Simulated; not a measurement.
# Ionisation of Ru: one atom, several choices of exchange strength α

Aim: the ionisation energy of Ru ([Kr] 4d7 5s1) to Ru⁺ ([Kr] 4d7) for each choice of exchange strength α, and which comes nearest the tabulated value.

The numbers are computed with a radial shooting solver on a logarithmic mesh, Libxc functionals (Dirac Kohn-Sham, spin-unpolarised, spherical densities, finite nucleus; open shells fill j = l - 1/2 first), except any that are marked as measured or tabulated.

### 1 Starting point

```
element       : ruthenium (Z = 44)
charge        : 0
electrons     : 44
configuration : [Kr] 4d7 5s1
ion           : Ru⁺, [Kr] 4d7
choices       : α = 0.667; α = 0.714; α = 0.719; α = 0.761; α = 0.793; α = 0.984
```

### 2 α = 0.667: Ru

The run's settings:

```text
Z 44
configuration [Kr] 4d7 5s1
relativity Dirac
functional xalpha 0.667
spin unpolarised
j_filling energy
nucleus finite rms 4.4809 fm
c 137.035999084
```

### 3 α = 0.667: Ru⁺

Input: that of step 2 with these lines changed.

```diff
@@ -1,3 +1,3 @@
 Z 44
-configuration [Kr] 4d7 5s1
+configuration [Kr] 4d7
 relativity Dirac
```

### 4 α = 0.714: Ru

The run's settings:

```text
Z 44
configuration [Kr] 4d7 5s1
relativity Dirac
functional xalpha 0.714
spin unpolarised
j_filling energy
nucleus finite rms 4.4809 fm
c 137.035999084
```

### 5 α = 0.714: Ru⁺

Input: that of step 4 with these lines changed.

```diff
@@ -1,3 +1,3 @@
 Z 44
-configuration [Kr] 4d7 5s1
+configuration [Kr] 4d7
 relativity Dirac
```

### 6 α = 0.719: Ru

The run's settings:

```text
Z 44
configuration [Kr] 4d7 5s1
relativity Dirac
functional xalpha 0.719
spin unpolarised
j_filling energy
nucleus finite rms 4.4809 fm
c 137.035999084
```

### 7 α = 0.719: Ru⁺

Input: that of step 6 with these lines changed.

```diff
@@ -1,3 +1,3 @@
 Z 44
-configuration [Kr] 4d7 5s1
+configuration [Kr] 4d7
 relativity Dirac
```

### 8 α = 0.761: Ru

The run's settings:

```text
Z 44
configuration [Kr] 4d7 5s1
relativity Dirac
functional xalpha 0.761
spin unpolarised
j_filling energy
nucleus finite rms 4.4809 fm
c 137.035999084
```

### 9 α = 0.761: Ru⁺

Input: that of step 8 with these lines changed.

```diff
@@ -1,3 +1,3 @@
 Z 44
-configuration [Kr] 4d7 5s1
+configuration [Kr] 4d7
 relativity Dirac
```

### 10 α = 0.793: Ru

The run's settings:

```text
Z 44
configuration [Kr] 4d7 5s1
relativity Dirac
functional xalpha 0.793
spin unpolarised
j_filling energy
nucleus finite rms 4.4809 fm
c 137.035999084
```

### 11 α = 0.793: Ru⁺

Input: that of step 10 with these lines changed.

```diff
@@ -1,3 +1,3 @@
 Z 44
-configuration [Kr] 4d7 5s1
+configuration [Kr] 4d7
 relativity Dirac
```

### 12 α = 0.984: Ru

The run's settings:

```text
Z 44
configuration [Kr] 4d7 5s1
relativity Dirac
functional xalpha 0.984
spin unpolarised
j_filling energy
nucleus finite rms 4.4809 fm
c 137.035999084
```

### 13 α = 0.984: Ru⁺

Input: that of step 12 with these lines changed.

```diff
@@ -1,3 +1,3 @@
 Z 44
-configuration [Kr] 4d7 5s1
+configuration [Kr] 4d7
 relativity Dirac
```

Q: Predict the outcome of this session. Wanted: for each run, exchange strength α; E(Ru); Δ-SCF; −ε(HOMO); <r> HOMO; error.

The runs gave:

```tsv
exchange strength α	E(Ru) (hartree)	Δ-SCF (eV)	−ε(HOMO) (eV)	<r> HOMO (bohr)	error (eV)
α = 0.667	-4522.95858	6.659	3.608	3.435	-0.70
α = 0.714	-4531.77472	6.900	3.826	3.390	-0.46
α = 0.719	-4532.71363	6.926	3.850	3.385	-0.43
α = 0.761	-4540.60822	7.146	4.051	3.346	-0.21
α = 0.793	-4546.63244	7.315	4.207	3.317	-0.05
α = 0.984	-4582.75640	8.365	5.192	3.153	+1.00
```

The NIST Atomic Spectra Database lists 7.361 eV (measured). Nearest is α = 0.793 (-0.05 eV off), farthest α = 0.984 (+1.00 eV). The ionisation energies span 1.71 eV, the total energies of Ru 1627 eV: most of the change in the total cancels in the difference. α = 2/3 is LDA exchange; there is no correlation term. The tabulated value is met near α = 0.80. Spin polarisation and multiplet splitting are left out, so open shells lie too high by an amount that depends on their filling.

**Sources of the measured values.**

NIST Atomic Spectra Database reports: ionisation energy of Ru 7.3605 eV.

Time and hardware: 12 timed runs behind this needed 0.09 to 0.11 s of wall time each (median 0.1 s), on one thread (processor not recorded).
